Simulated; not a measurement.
# CH3Cl3SeZr: single points with varied inputs

Aim: run CH3Cl3SeZr under a spread of inputs, and see what each costs and gives.

Method: the settings change from run to run; program: unnamed code, Gaussian basis.

## (1) The molecule

The geometry comes from an earlier relaxation with PBE0-D4 in a triple-zeta def2 set; it is a stationary point, not always the lowest conformer. Zr takes a core potential in def2 sets; no spin-orbit term is included.

9 atoms, charge 0, spin multiplicity 1.

Atoms are counted from 1 here; the program's logs count them from 0.

Bond lengths: C1–Se2 1.973 Å, C1–H7 1.087 Å, C1–H8 1.096 Å, C1–H9 1.087 Å, Se2–Zr3 2.515 Å, Zr3–Cl4 2.334 Å, Zr3–Cl5 2.317 Å, Zr3–Cl6 2.334 Å. Angles: Se2–C1–H7 107.8°, Se2–C1–H8 113.6°, Se2–C1–H9 107.9°, H7–C1–H8 108.0°, H7–C1–H9 111.5°, H8–C1–H9 108.1°, C1–Se2–Zr3 85.2°, Se2–Zr3–Cl4 108.9°, Se2–Zr3–Cl5 106.4°, Se2–Zr3–Cl6 109.0°, Cl4–Zr3–Cl5 111.3°, Cl4–Zr3–Cl6 109.8°, Cl5–Zr3–Cl6 111.3°.

## (2) PBE0/def2-mTZVP

Set apart from the defaults: multiplicity 3, the search for lower states set to light.

The input, in.yaml:

```yaml
crystal:
  periodic: [false, false, false]
  atoms:
    - {symbol: C, position_ang: [-0.080197, -1.246887, 1.001873]}
    - {symbol: Se, position_ang: [1.570171, -0.775022, 0.029473]}
    - {symbol: Zr, position_ang: [0.208765, 1.104834, -0.938129]}
    - {symbol: Cl, position_ang: [-1.609750, 0.205420, -2.091550]}
    - {symbol: Cl, position_ang: [1.617470, 2.269304, -2.361501]}
    - {symbol: Cl, position_ang: [-0.551952, 2.463920, 0.799976]}
    - {symbol: H, position_ang: [0.133169, -1.191905, 2.066470]}
    - {symbol: H, position_ang: [-0.921106, -0.577211, 0.789330]}
    - {symbol: H, position_ang: [-0.366578, -2.252464, 0.704069]}
basis:
  gaussian: {orbitals: def2-mTZVP}
magnetization: {spin_polarized: true, initial_magnetization: 2}
hamiltonian: {xc: {name: PBE0}}
scf: {lower_state_search: light}
```

The run is started by

```console
$ dft run in.yaml --threads 4 --pin off --events-out ev --progress --plain --max-ram 11315MiB
```

Output:

```text
Functional definition: PBE0
  name "PBE0"
  cite "Adamo & Barone, J. Chem. Phys. 110, 6158 (1999) doi:10.1063/1.478522"
  cite "Perdew, Burke & Ernzerhof, Phys. Rev. Lett. 77, 3865 (1996) doi:10.1103/PhysRevLett.77.3865"
  parent pbe
  parameter a = 0.25
  parameter kappa = 0.804
  parameter beta = 0.06672455060314922
  exchange = (1 - a)*pbe_x(kappa = kappa, mu = beta*pi^2/3) + a*exact_x
  correlation = pbe_c(beta = beta)
1554 factors; integrals over basis functions are off by at most 1.1e-3 eV
mean field evaluation 1: about -105261.7995 eV, gradient 3.5e1 eV
mean field evaluation 2: about -105255.3254 eV, gradient 4.7e1 eV
mean field evaluation 4: about -105267.4800 eV, gradient 5.2e0 eV
mean field evaluation 8: about -105267.6287 eV, gradient 5.1e-1 eV
mean field evaluation 16: about -105267.6317 eV, gradient 5.8e-3 eV
mean field evaluation 32: about -105267.6317 eV, gradient 2.2e-5 eV
mean field -105267.63168988 eV, -3868.5141116395 hartree, gradient 6.5e-6 eV, S^2 2.004503; 6 other end points of the search recorded, 0 dependent functions left out
reference -105267.63174240 eV, -3868.5141135695 hartree; 54, 52 occupied and 109, 111 virtual orbitals, 1554 factors
Total energy: -105267.63174240 eV, -3868.5141135695 hartree
```

Wall time 22 s (4 threads of Arm Neoverse V2, shared host); peak memory 0.96 GiB.

⟨S²⟩ 2.005.

## (3) PBE0-DH/x2c-TZVPPall

Set apart from the defaults: unrestricted orbitals.

in.yaml, as its differences from that of step 2:

```diff
@@ -13,5 +13,5 @@
 basis:
-  gaussian: {orbitals: def2-mTZVP}
-magnetization: {spin_polarized: true, initial_magnetization: 2}
-hamiltonian: {xc: {name: PBE0}}
-scf: {lower_state_search: light}
+  gaussian: {orbitals: x2c-TZVPPall}
+magnetization: {spin_polarized: true, initial_magnetization: 0}
+hamiltonian: {xc: {name: PBE0-DH}}
+output: {forces: true}
```

The command is unchanged.

Output, shortened:

```text
Functional definition: PBE0-DH
  name "PBE0-DH"
  cite "Brémond & Adamo, J. Chem. Phys. 135, 024106 (2011) doi:10.1063/1.3604569"
  cite "Perdew, Burke & Ernzerhof, Phys. Rev. Lett. 77, 3865 (1996) doi:10.1103/PhysRevLett.77.3865"
[...]
2089 factors; integrals over basis functions are off by at most 1.0e-3 eV
[...]
mean field -202774.95934928 eV, -7451.8423102819 hartree, gradient 4.8e-6 eV, S^2 0.000000; 0 other end points of the search recorded, 0 dependent functions left out
39 core orbitals not correlated: weight in the atoms' cores, before any rotation towards them, 1.000 or more for the frozen orbitals, at most 0.000 for the correlated occupied ones
reference -202774.95938229 eV, -7451.8423114951 hartree; 28, 28 occupied and 259, 259 virtual orbitals, 2089 factors
second order -46.68302621 eV of doubles, -0.00000000 eV of singles
[...]
Total energy: -202780.79476057 eV, -7452.0567576914 hartree
Relativity: scalar
Atom 0 at    -0.080197    -1.246887     1.001873 Å, force    -0.017617     0.003658     0.005245 eV/Å
Atom 1 at     1.570171    -0.775022     0.029473 Å, force    -0.203325     0.078198     0.014755 eV/Å
Atom 2 at     0.208765     1.104834    -0.938129 Å, force     0.026479    -0.089693     0.060902 eV/Å
Atom 3 at    -1.609750     0.205420    -2.091550 Å, force     0.067261     0.037032     0.044113 eV/Å
Atom 4 at     1.617470     2.269304    -2.361501 Å, force    -0.049520    -0.046492     0.053458 eV/Å
Atom 5 at    -0.551952     2.463920     0.799976 Å, force     0.026931    -0.052598    -0.067655 eV/Å
Atom 6 at     0.133169    -1.191905     2.066470 Å, force    -0.012684    -0.002601    -0.151837 eV/Å
Atom 7 at    -0.921106    -0.577211     0.789330 Å, force     0.108879    -0.066881     0.011206 eV/Å
Atom 8 at    -0.366578    -2.252464     0.704069 Å, force     0.053594     0.139376     0.029813 eV/Å
Dipole moment:    -0.060236    -0.320304     0.271814 e Å
```

It took 97 s on 4 threads of Arm Neoverse V2, shared host; peak memory 2.6 GiB.

Largest force 0.218 eV/Å, dipole 2.04 D, ⟨S²⟩ 0.000.

## (4) B3LYP5/cc-pVTZ-DK

This run has charge +1, multiplicity 2, restricted open-shell orbitals.

in.yaml, as its differences from that of step 3:

```diff
@@ -13,5 +13,5 @@
 basis:
-  gaussian: {orbitals: x2c-TZVPPall}
-magnetization: {spin_polarized: true, initial_magnetization: 0}
-hamiltonian: {xc: {name: PBE0-DH}}
-output: {forces: true}
+  gaussian: {orbitals: cc-pVTZ-DK}
+total_charge: 1
+magnetization: {spin_polarized: false, initial_magnetization: 1}
+hamiltonian: {xc: {name: B3LYP5}}
```

The command is unchanged.

Output, shortened:

```text
Functional definition: B3LYP5
  name "B3LYP5"
  cite "Stephens, Devlin, Chabalowski & Frisch, J. Phys. Chem. 98, 11623 (1994) doi:10.1021/j100096a001"
  cite "Becke, Phys. Rev. A 38, 3098 (1988) doi:10.1103/PhysRevA.38.3098"
  cite "Lee, Yang & Parr, Phys. Rev. B 37, 785 (1988) doi:10.1103/PhysRevB.37.785"
  cite "Vosko, Wilk & Nusair, Can. J. Phys. 58, 1200 (1980) doi:10.1139/p80-159"
[...]
2267 factors; their error is unknown
[...]
mean field -202797.92074072 eV, -7452.6861258537 hartree, gradient 5.4e-5 eV, S^2 0.750000; 6 other end points of the search recorded, 0 dependent functions left out
reference -202797.92106393 eV, -7452.6861377314 hartree; 67, 66 occupied and 227, 228 virtual orbitals, 2267 factors
Total energy: -202797.92106393 eV, -7452.6861377314 hartree
Relativity: scalar
```

It took 58 s on 4 threads of Arm Neoverse V2, shared host; peak memory 1.9 GiB.

## (5) RPA/def2-mTZVPP

in.yaml, as its differences from that of step 4:

```diff
@@ -13,5 +13,4 @@
 basis:
-  gaussian: {orbitals: cc-pVTZ-DK}
-total_charge: 1
-magnetization: {spin_polarized: false, initial_magnetization: 1}
-hamiltonian: {xc: {name: B3LYP5}}
+  gaussian: {orbitals: def2-mTZVPP}
+hamiltonian: {xc: {name: HF}}
+correlation: {method: rpa}
```

Launched as before.

Output:

```text
Functional definition: HF
  name "HF"
  cite "Fock, Z. Phys. 61, 126 (1930) doi:10.1007/BF01340294"
  parent pbe
  exchange = exact_x
  correlation = 0
1761 factors; integrals over basis functions are off by at most 1.0e-3 eV
mean field evaluation 1: about -105163.4863 eV, gradient 3.2e1 eV
mean field evaluation 2: about -105163.4943 eV, gradient 3.2e1 eV
mean field evaluation 4: about -105166.7248 eV, gradient 3.2e0 eV
mean field evaluation 8: about -105166.7740 eV, gradient 1.4e-3 eV
mean field -105166.77401805 eV, -3864.8076605637 hartree, gradient 1.9e-6 eV, S^2 0.000000; 0 other end points of the search recorded, 0 dependent functions left out
25 core orbitals not correlated: weight in the atoms' cores, before any rotation towards them, 1.000 or more for the frozen orbitals, at most 0.000 for the correlated occupied ones
reference -105166.77401805 eV, -3864.8076605637 hartree; 28, 28 occupied and 131, 131 virtual orbitals, 1761 factors
Total energy: -105199.67817011 eV, -3866.0168658486 hartree
```

Wall time 5.5 s (4 threads of Arm Neoverse V2, shared host); peak memory 0.59 GiB.

## (6) SPW92/def2-TZVPD

Options: coordinates scaled by 1.25, finite nuclei.

The input, in.yaml:

```yaml
crystal:
  periodic: [false, false, false]
  atoms:
    - {symbol: C, position_ang: [-0.100246, -1.558608, 1.252342]}
    - {symbol: Se, position_ang: [1.962714, -0.968777, 0.036841]}
    - {symbol: Zr, position_ang: [0.260956, 1.381042, -1.172661]}
    - {symbol: Cl, position_ang: [-2.012188, 0.256776, -2.614438]}
    - {symbol: Cl, position_ang: [2.021837, 2.836630, -2.951877]}
    - {symbol: Cl, position_ang: [-0.689940, 3.079900, 0.999970]}
    - {symbol: H, position_ang: [0.166461, -1.489881, 2.583088]}
    - {symbol: H, position_ang: [-1.151383, -0.721514, 0.986662]}
    - {symbol: H, position_ang: [-0.458223, -2.815580, 0.880086]}
basis:
  gaussian: {orbitals: def2-TZVPD, nuclear_model: gaussian}
hamiltonian: {xc: {name: SPW92}}
```

Launched as before.

Output:

```text
Functional definition: SPW92
  name "SPW92"
  cite "Dirac, Proc. Camb. Phil. Soc. 26, 376 (1930) doi:10.1017/S0305004100016108"
  cite "Slater, Phys. Rev. 81, 385 (1951) doi:10.1103/PhysRev.81.385"
  cite "Perdew & Wang, Phys. Rev. B 45, 13244 (1992) doi:10.1103/PhysRevB.45.13244"
  exchange = slater_x
  correlation = pw_c
1911 factors; their error is unknown
mean field evaluation 1: about -105042.5096 eV, gradient 6.5e1 eV
mean field evaluation 2: about -104439.6910 eV, gradient 4.1e2 eV
mean field evaluation 4: about -105010.8581 eV, gradient 1.3e2 eV
mean field evaluation 8: about -105056.7124 eV, gradient 3.8e-1 eV
mean field evaluation 16: about -105036.8558 eV, gradient 5.3e1 eV
mean field -105056.71379896 eV, -3860.7630221134 hartree, gradient 2.1e-5 eV, S^2 0.000000; 3 other end points of the search recorded, 0 dependent functions left out
reference -105056.71388950 eV, -3860.7630254408 hartree; 53, 53 occupied and 246, 246 virtual orbitals, 1911 factors
Total energy: -105056.71388950 eV, -3860.7630254408 hartree
```

Run time: 5.5 s. Hardware: 4 threads of Arm Neoverse V2, shared host; peak memory 0.64 GiB.

## (7) B97/x2c-TZVPPall

The input, in.yaml:

```yaml
crystal:
  periodic: [false, false, false]
  atoms:
    - {symbol: C, position_ang: [-0.080197, -1.246887, 1.001873]}
    - {symbol: Se, position_ang: [1.570171, -0.775022, 0.029473]}
    - {symbol: Zr, position_ang: [0.208765, 1.104834, -0.938129]}
    - {symbol: Cl, position_ang: [-1.609750, 0.205420, -2.091550]}
    - {symbol: Cl, position_ang: [1.617470, 2.269304, -2.361501]}
    - {symbol: Cl, position_ang: [-0.551952, 2.463920, 0.799976]}
    - {symbol: H, position_ang: [0.133169, -1.191905, 2.066470]}
    - {symbol: H, position_ang: [-0.921106, -0.577211, 0.789330]}
    - {symbol: H, position_ang: [-0.366578, -2.252464, 0.704069]}
basis:
  gaussian: {orbitals: x2c-TZVPPall}
hamiltonian: {xc: {name: B97}}
output: {forces: true}
```

The command is unchanged.

Output, shortened:

```text
Functional definition: B97
  name "B97"
  cite "Becke, J. Chem. Phys. 107, 8554 (1997) doi:10.1063/1.475007"
[...]
      + integral(e_c_pw_opposite_spin*poly(b97_u_opposite, cos0, cos1, cos2))
2269 factors; their error is unknown
[...]
mean field -202806.49915797 eV, -7453.0013768729 hartree, gradient 1.3e-5 eV, S^2 0.000000; 0 other end points of the search recorded, 0 dependent functions left out
[...]
reference -202806.49920055 eV, -7453.0013784376 hartree; 67, 67 occupied and 259, 259 virtual orbitals, 2269 factors
Total energy: -202806.49920055 eV, -7453.0013784376 hartree
Relativity: scalar
Atom 0 at    -0.080197    -1.246887     1.001873 Å, force    -0.229497    -0.093529     0.158693 eV/Å
Atom 1 at     1.570171    -0.775022     0.029473 Å, force     0.305689    -0.043792    -0.076492 eV/Å
Atom 2 at     0.208765     1.104834    -0.938129 Å, force     0.042731    -0.042860     0.018519 eV/Å
Atom 3 at    -1.609750     0.205420    -2.091550 Å, force    -0.209530    -0.086422    -0.151738 eV/Å
Atom 4 at     1.617470     2.269304    -2.361501 Å, force     0.167437     0.139535    -0.170988 eV/Å
Atom 5 at    -0.551952     2.463920     0.799976 Å, force    -0.084731     0.176371     0.187858 eV/Å
Atom 6 at     0.133169    -1.191905     2.066470 Å, force     0.003579    -0.009641     0.018293 eV/Å
Atom 7 at    -0.921106    -0.577211     0.789330 Å, force     0.006369    -0.019402     0.011951 eV/Å
Atom 8 at    -0.366578    -2.252464     0.704069 Å, force    -0.002046    -0.020260     0.003905 eV/Å
Dipole moment:    -0.048167    -0.318120     0.265688 e Å
```

It took 28 s on 4 threads of Arm Neoverse V2, shared host; peak memory 2 GiB.

Largest force 0.318 eV/Å, dipole 2.00 D.

(Continued in part 2 of 2.)
